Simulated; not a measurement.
**InSe: response to strain**

Aim: deform InSe (equal xx and yy strain of -2 %) and compute stress, forces and field gradients with LAPW, PAW and all-electron datasets made for the crystal.

A COD entry behind a cell of this session may itself be a prediction, so a difference from it is no test against experiment.

Method: DFT PBE, scalar-relativistic.

## 1. Starting point

The structure is trigonal, space group R3m (No. 160). The conventional cell has a = 4.000 Å, b = 4.000 Å, c = 24.950 Å, α = 90.00°, β = 90.00°, γ = 120.00°. In (site symmetry 3m) is surrounded by 3 Se at 2.64 Å and 1 In at 2.80 Å. Se (site symmetry 3m) is surrounded by 3 In at 2.64 Å.

As a file:

```
CELL_PARAMETERS angstrom
2.00000 1.15470 8.31667
-2.00000 1.15470 8.31667
0.00000 -2.30940 8.31667
ATOMIC_POSITIONS crystal
In 0.00000 0.00000 0.00000
In 0.11220 0.11220 0.11220
Se 0.61550 0.61550 0.61550
Se 0.83000 0.83000 0.83000
```

Atoms are numbered in the order of the input: In1, In2, Se3, Se4.

## 2. After the deformation

Space group R3m before, R3m after.

## 3. Full-potential LAPW

File input.yaml:

```yaml
crystal:
  lattice:
    - [1.9599996573, 1.1316063298, 8.31667]
    - [-1.9599996573, 1.1316063298, 8.31667]
    - [0.0, -2.2632126595, 8.31667]
  atoms:
    - { symbol: In, position: [0.0, 0.0, 0.0] }
    - { symbol: In, position: [0.1122, 0.1122, 0.1122] }
    - { symbol: Se, position: [0.6155, 0.6155, 0.6155] }
    - { symbol: Se, position: [0.83, 0.83, 0.83] }
kpoints:
  mp_grid: { grid: [7, 7, 7] }
  band_path:
    path:
      - [0.0, 0.0, 0.0]
      - [-0.5, -0.5, -0.5]
      - [-0.5, -0.1790090928, -0.8209909072]
      - [-0.1790090928, 0.1790090928, -0.5]
      - [0.0, 0.0, -0.5]
      - [0.0, 0.0, 0.0]
      - [0.0, 0.3395045464, -0.3395045464]
      - [-0.3395045464, 0.0, -0.6604954536]
      - [-0.5, 0.0, -0.5]
    npoints: 5
scf:
  occupations: { method: fermi_dirac, width: 0.01 }
hamiltonian:
  xc: pbe
  pseudopotentials: { kind: all_electron, lapw: { basis_error: 0.001 } }
output:
  forces: true
  stress: true
  eigenvalues: true
```

Launch:

```
$ dft run input.yaml --threads 1 --pin off --max-ram 4096MiB --backend cpu --events-out ev --progress --plain --runs-dir out
```

Output (excerpt; [...] marks lines left out):

```text
LAPW: plane waves up to 8.613 Å⁻¹, error target 1.0e-3 eV per atom; small_component_spin mean_spin; Se in spheres of 1.249 Å, 24 of its electrons in bands, Dirac shells []; In in spheres of 1.349 Å, 21 of its electrons in bands, Dirac shells []
[...]
Pseudopotentials: kind: all_electron
Pseudopotential: In, LAPW, valence charge 21, Koelling and Harmon's equation, gaussian nucleus
Pseudopotential: Se, LAPW, valence charge 24, Koelling and Harmon's equation, gaussian nucleus
Functional definition: PBE
[...]
Crystal: 4 atoms, lattice volume = 110.676 Å³
Basis set: ecut = 282.6099207229738 eV, 1193 PW (Γ), FFT grids on a1−a3, a2−a3, a3, exchange–correlation at level 2
Bands: 54, of which v1, the nominal top of the filled ones, is band 45 counted from 1 (44 counted from 0)
Symmetry: 6 space group operations
Space group: R3m (ITA 160), of the structure as read, at distance tolerance 4.8e-5 Å
k-points: 44 of 343 (time reversal used)
[...]
SCF iter   1: F=—  HF=-452345.579950 eV  |F-HF|=—  |Δ(HF+E_count)|=         —  Δρ=2.64e-2  dr2=1.56e0  ethr=1.73e-3  ⟨swp⟩=2.0  Hψ=15075  notcnv=0
[...]
the basis was enlarged: its passes take 560.9 KiB over the memory plan, 1 of 1 planned eigensolver slots
[...]
SCF iter  10: F=-452345.146516 eV  HF=-452345.146516 eV  |F-HF|=5.30e-8  |Δ(HF+E_count)|=   1.18e-7  Δρ=4.29e-6  dr2=2.57e-8  ethr=1.25e-10  ⟨swp⟩=3.0  Hψ=7157  notcnv=0
[...]
NSCF: frozen V_eff on 41 k-points
SCF converged after 10 iterations
Free energy (F): -452345.146516 eV
[...]
E sigma→0 (E₀):  -452345.146516 eV
Fermi energy:    10.120341 eV
[...]
--- Forces (eV/Å), atoms counted from 1 ---
  atom   1  In     0.00000000     0.00000000     0.58529550
  atom   2  In     0.00000000    -0.00000000    -0.57828601
  atom   3  Se     0.00000000    -0.00000000    -0.49705529
  atom   4  Se     0.00000000     0.00000000     0.49003969
[...]
--- Stress (GPa, compression-positive) ---
        6.302378       0.000000       0.000000
        0.000000       6.302378      -0.000000
        0.000000      -0.000000       3.960329
  P = ⅓ Tr σ = 5.5217 GPa (55.217 kbar)
--- Band table (eV; the first three rows and the last of 44) ---
[...]
```

It took 1.9 min on 1 thread of Intel Xeon Platinum 8375C at 2.90GHz (Ice Lake), shared host; peak memory 0.63 GiB.

Result: pressure 5.52 GPa; gap 0.64 eV, direct at T; largest force 0.585 eV/Å.

## 4. Frozen-core PAW

File input.yaml:

```yaml
crystal:
  lattice:
    - [1.9599996573, 1.1316063298, 8.31667]
    - [-1.9599996573, 1.1316063298, 8.31667]
    - [0.0, -2.2632126595, 8.31667]
  atoms:
    - { symbol: In, position: [0.0, 0.0, 0.0] }
    - { symbol: In, position: [0.1122, 0.1122, 0.1122] }
    - { symbol: Se, position: [0.6155, 0.6155, 0.6155] }
    - { symbol: Se, position: [0.83, 0.83, 0.83] }
kpoints:
  mp_grid: { grid: [7, 7, 7] }
scf:
  occupations: { method: fermi_dirac, width: 0.01 }
hamiltonian:
  xc: pbe
  pseudopotentials: { kind: paw }
output:
  forces: true
  stress: true
  eigenvalues: true
  efg: { contact_densities: true }
  write_density: true
  write_potential: true
  elf: true
  volumetric_format: npy
```

Launch:

```
$ dft run input.yaml --threads 1 --pin off --max-ram 4096MiB --backend cpu --events-out ev --progress --plain --runs-dir out
```

Output:

```text
basis.fft_grid_basis auto: the FFT boxes are laid along the combinations [[1, -1, 0], [0, 1, 0], [0, -1, 1]] of the cell's own vectors, 3.920, 8.619 and 3.920 Å long. The dense box has 27×60×27 points. Along the cell's own vectors, as sized, it would have 60×60×60, 4.94 times as many. Of the 6 symmetry operations that the crystal satisfies within crystal.symmetry.tolerance (time reversal apart; of a slab, those that keep its plane) the dense box along the cell's own vectors carries 6, and the one as laid loses 4 of those. basis.fft_grid_basis: typed keeps the cell's own vectors: state it where this run's energies or levels are differenced outside the engine with another run's, or held beside a run that keeps those vectors. Those combinations have planes normal to reciprocal vector 3, as the cell's own vectors have. Each planar average written beside output.write_density, output.write_potential has a row for each plane of the box: 27. The volumetric files lie along those combinations, not along the cell's own vectors: a cube or XSF file states them, and fields.json those of NumPy files.
In: output.efg is read without spin–orbit coupling, which moves field gradients at and beside such atoms by some per cent and up to a factor of two; PAW files take it under magnetization.noncollinear and magnetization.spin_orbit
Engine: dft
Pseudopotentials: kind: paw
Pseudopotential: In, paw, valence charge 13, recommended cutoff 420 eV (normal)
Pseudopotential: Se, paw, valence charge 16, recommended cutoff 420 eV (normal)
Functional definition: PBE
  parameter kappa = 0.804
  parameter beta = 0.06672455060314922
  exchange = pbe_x(kappa = kappa, mu = beta*pi^2/3)
  correlation = pbe_c(beta = beta)
Crystal: 4 atoms, lattice volume = 110.676 Å³
Basis set: ecut = 420 eV, 2205 PW (Γ), FFT grids on a1−a2, a2, −a2+a3, exchange–correlation on 54×120×54 points (8 copies of the dense FFT grid, shifted against one another)
Bands: 35, of which v1, the nominal top of the filled ones, is band 29 counted from 1 (28 counted from 0)
Symmetry: 6 space group operations
Space group: R3m (ITA 160), of the structure as read, at distance tolerance 4.8e-5 Å
k-points: 44 of 343 (time reversal used)
Non-local potential: In, projectors of the file, l = 0: 2, l = 1: 2, l = 2: 2, l = 3: 2
Non-local potential: Se, projectors of the file, l = 0: 2, l = 1: 2, l = 2: 3, l = 3: 1
PAW form: soft (Blöchl's): semilocal exchange-correlation on the pseudo side does not see the compensation charge
PAW one-centre angular grid: In, 590 points (default); XC on 64 Gauss nodes
PAW one-centre angular grid: Se, 590 points (default); XC on 64 Gauss nodes
Initial density: superposition of atomic densities (neutral atoms: chi_scale 0, normalization atom), corrected by the library's trained network
Initial wavefunctions: pseudopotential atomic-orbital guess
Functional: x = pbe(κ = 0.804, μ = 0.2195149727645171), c = pbe(β = 0.06672455060314922)
SCF iter   1: F=—  HF=-22135.722999 eV  |F-HF|=—  |Δ(HF+E_count)|=         —  Δρ=1.78e-3  dr2=1.23e-2  ethr=1.77e-3  ⟨swp⟩=6.9  Hψ=6514  notcnv=0
preconditioner: auto → Resta (q_TF=auto, 2.450 Å⁻¹)  ε∞=3.4  [insulator: Δε(μ)=0.923 eV  Ē_g=14.168 eV  σ=0.010 eV  W_gap=1.00  n_scr=30 (ndim 8)  ℏωp=21.8 eV  f_vac=0.064  D(μ)=0.00/eV (n_scr^D=0)  ε∞_Penn≈3.4]
SCF iter   2: F=—  HF=-22135.719065 eV  |F-HF|=—  |Δ(HF+E_count)|=   3.93e-3  Δρ=7.18e-4  dr2=4.74e-4  ethr=2.11e-5  ⟨swp⟩=2.9  Hψ=2942  notcnv=0  defer=51
SCF iter   3: F=—  HF=-22135.719132 eV  |F-HF|=—  |Δ(HF+E_count)|=   6.70e-5  Δρ=3.55e-4  dr2=1.24e-4  ethr=8.17e-7  ⟨swp⟩=2.0  Hψ=2402  notcnv=0  defer=51
SCF iter   4: F=—  HF=-22135.719214 eV  |F-HF|=—  |Δ(HF+E_count)|=   8.19e-5  Δρ=1.09e-4  dr2=1.54e-5  ethr=2.14e-7  ⟨swp⟩=2.0  Hψ=1915  notcnv=0  defer=51
SCF iter   5: F=—  HF=-22135.719222 eV  |F-HF|=—  |Δ(HF+E_count)|=   7.74e-6  Δρ=2.29e-5  dr2=6.72e-7  ethr=2.66e-8  ⟨swp⟩=2.1  Hψ=2695  notcnv=0  defer=51
SCF iter   6: F=—  HF=-22135.719222 eV  |F-HF|=—  |Δ(HF+E_count)|=   3.23e-7  Δρ=9.36e-6  dr2=1.32e-7  ethr=1.72e-10  ⟨swp⟩=13.4  Hψ=14516  notcnv=0
SCF iter   7: F=-22135.719222 eV  HF=-22135.719222 eV  |F-HF|=6.94e-9  |Δ(HF+E_count)|=   1.81e-7  Δρ=1.91e-6  dr2=5.57e-9  ethr=1.72e-10  ⟨swp⟩=9.4  Hψ=9496  notcnv=0
SCF 1 converged in 7 iterations: F = -22135.719222 eV  dr2 = 5.57e-9
SCF converged after 7 iterations
Free energy (F): -22135.719222 eV
Harris-Foulkes:  -22135.719222 eV  (|F-HF|=6.94e-9)
Internal energy: -22135.719222 eV  (E = F + TS)
E sigma→0 (E₀):  -22135.719222 eV
Fermi energy:    8.302503 eV
--- Per-component energies (eV) ---
  E_band       = -875.654901
  E_kinetic    = 725.995628
  E_local      = -7735.269667  (includes V_loc(G=0)·N_el)
  E_nonlocal   = -457.189387
  E_hartree    = 3578.112910
  E_xc         = -640.202202
  E_vxc        = -396.521184  (∫ρ·V_xc dr)
  E_paw        = -12132.602383  (= ΣΔE_a)
  E_vpaw       = -168.897712  (= ΣTr[D̂ρ^β])
  E_aug_tail   = -0.001128  (compensation charges beyond the density's cutoff)
  E_ewald      = -5474.562993
  E_smearing   = -0.000000  (= −TS)
  E_closure    = -0.000000  (closes the sum)
  Σ components = -22135.719222   (vs F -22135.719222, Δ=0.00e0)
--- Forces (eV/Å), atoms counted from 1 ---
  atom   1  In     0.00000000     0.00000000     0.58509655
  atom   2  In     0.00000000    -0.00000000    -0.57808476
  atom   3  Se     0.00000000    -0.00000000    -0.49617551
  atom   4  Se     0.00000000     0.00000000     0.48915976
  max |Σ_I F_I| component: 3.97e-6 eV/Å
--- Stress (GPa, compression-positive) ---
        6.291731       0.000000      -0.000000
       -0.000000       6.291731      -0.000000
        0.000000      -0.000000       3.951387
  P = ⅓ Tr σ = 5.5116 GPa (55.116 kbar)
--- PAW observables at the nuclei: V_zz in 10²¹ V/m², potentials from the cell's mean, atoms counted from 1 ---
  atom   1  In V_zz =   -10.643681   η = 0.0000   by run symmetry: allowed
            electrostatic potential = -7936.779496 V   contact ρ = 1133016.562724 e/Å³
  atom   2  In V_zz =   -10.658670   η = 0.0000   by run symmetry: allowed
            electrostatic potential = -7936.780911 V   contact ρ = 1133016.503627 e/Å³
  atom   3  Se V_zz =    -4.886295   η = 0.0000   by run symmetry: allowed
            electrostatic potential = -4710.713359 V   contact ρ = 262886.396173 e/Å³
  atom   4  Se V_zz =    -5.264478   η = 0.0000   by run symmetry: allowed
            electrostatic potential = -4710.713055 V   contact ρ = 262886.202843 e/Å³
--- Band table (eV; the first three rows and the last of 44) ---
  k-point 0: bands = ["-39.5199", "-39.5199", "-39.5191", "-39.5191", "-39.4967", "-39.4967", "-39.4962", "-39.4962", "-39.4877", "-39.4868", "-6.8544", "-6.6767", "-6.6767", "-6.6012", "-6.6012", "-6.5689", "-6.5689", "-6.4166", "-6.3918", "-6.3918", "-5.8366", "-5.3456", "1.4477", "4.4957", "6.3121", "6.7070", "6.7070", "6.8381", "6.8381", "9.9669", "10.2955", "12.5786", "12.5786", "13.0980", "13.6461"]
  k-point 1: bands = ["-39.5199", "-39.5198", "-39.5191", "-39.5190", "-39.4967", "-39.4967", "-39.4962", "-39.4962", "-39.4877", "-39.4868", "-6.8757", "-6.7569", "-6.7108", "-6.6706", "-6.5840", "-6.5757", "-6.5588", "-6.4400", "-6.3938", "-6.3260", "-5.5686", "-5.1303", "1.6196", "4.1242", "5.4650", "6.1916", "6.4355", "6.6111", "6.7923", "10.3327", "11.0196", "11.8373", "12.7377", "12.7686", "13.6824"]
  k-point 2: bands = ["-39.5199", "-39.5197", "-39.5191", "-39.5189", "-39.4967", "-39.4967", "-39.4962", "-39.4961", "-39.4876", "-39.4867", "-6.9879", "-6.8697", "-6.7828", "-6.6649", "-6.5907", "-6.5458", "-6.5276", "-6.4577", "-6.3971", "-6.2623", "-4.9919", "-4.6423", "1.8705", "3.1336", "4.0885", "5.8348", "5.9489", "6.1334", "6.8593", "9.8106", "10.2656", "11.8756", "12.4247", "12.9629", "14.6146"]
  k-point 43: bands = ["-39.5199", "-39.5198", "-39.5191", "-39.5190", "-39.4967", "-39.4967", "-39.4962", "-39.4962", "-39.4877", "-39.4867", "-6.8690", "-6.7464", "-6.7308", "-6.6709", "-6.5838", "-6.5756", "-6.5588", "-6.4461", "-6.3936", "-6.3259", "-5.4247", "-5.2841", "1.9616", "3.5124", "5.5699", "5.7502", "6.3616", "6.6955", "7.8311", "9.6891", "11.0448", "11.8796", "12.6551", "12.8867", "14.1655"]
```

Run time: 22 s. Hardware: 1 thread of Intel Xeon Platinum 8375C at 2.90GHz (Ice Lake), shared host; peak memory 0.51 GiB.

Result: pressure 5.51 GPa; gap on the k mesh 0.93 eV (an odd mesh misses the zone boundary); largest force 0.585 eV/Å; Vzz In1 -10.64 (η = 0.00), In2 -10.66 (η = 0.00), Se3 -4.89 (η = 0.00), Se4 -5.26 (η = 0.00) (10²¹ V/m²).

The fields are shown in the conventional cell of this run's space group, carried over from its grid by interpolation.

Density in a lattice plane of the grid's cell (edges 3.92 and 24.95 Å, at 0.000 of the third edge), which holds In and Se.

Values in e/Å³, 12 rows by 6 columns:
```
 0.03  0.04  0.09  0.14  0.09  0.04
38.04  2.36  0.23  0.07  0.24  2.38
 0.04  0.05  0.10  0.15  0.10  0.05
 0.26  0.21  0.19  0.27  0.19  0.21
 1.15  0.48  0.09  0.03  0.09  0.48
 0.02  0.06  0.23  0.42  0.23  0.06
 0.02  0.04  0.10  0.15  0.10  0.04
 0.03  0.06  0.19  0.34  0.19  0.06
 0.01  0.03  0.09  0.15  0.09  0.03
 0.13  0.13  0.23  0.33  0.22  0.13
 2.04  0.61  0.10  0.04  0.10  0.61
13.06  2.77  0.20  0.10  0.20  2.77
```
Columns run along the first of these edges and rows up along the second, over one cell in 6 and 12 even steps from the bottom left corner. Atoms in the plane (fractional): In at (0.00, 0.00), In at (0.00, 0.11), Se at (0.00, 0.62), Se at (0.00, 0.83).

ELF in the same plane.

Ten even steps from '0' (0.00) to '9' (0.82):
```
227872
101310
896069
884248
113331
013431
884248
696069
410201
017971
012221
013431
012221
016761
004740
003530
326862
022122
563036
022322
```
Columns run along the first of these edges and rows up along the second, over one cell in 6 and 20 even steps from the bottom left corner. Atoms in the plane (fractional): In at (0.00, 0.00), In at (0.00, 0.11), Se at (0.00, 0.62), Se at (0.00, 0.83).

Both are smooth fields of the valence electrons: close to the nuclei they are not physical.

Maxima of ELF outside the ion cores: 0.87 beside Se, off the lines to its neighbours, 0.9 Å from Se; 0.81 on the Se–In line, 0.9 Å from Se; 0.80 in the shell around Se, 0.8 Å from Se.

(Continued in part 2 of 2.)
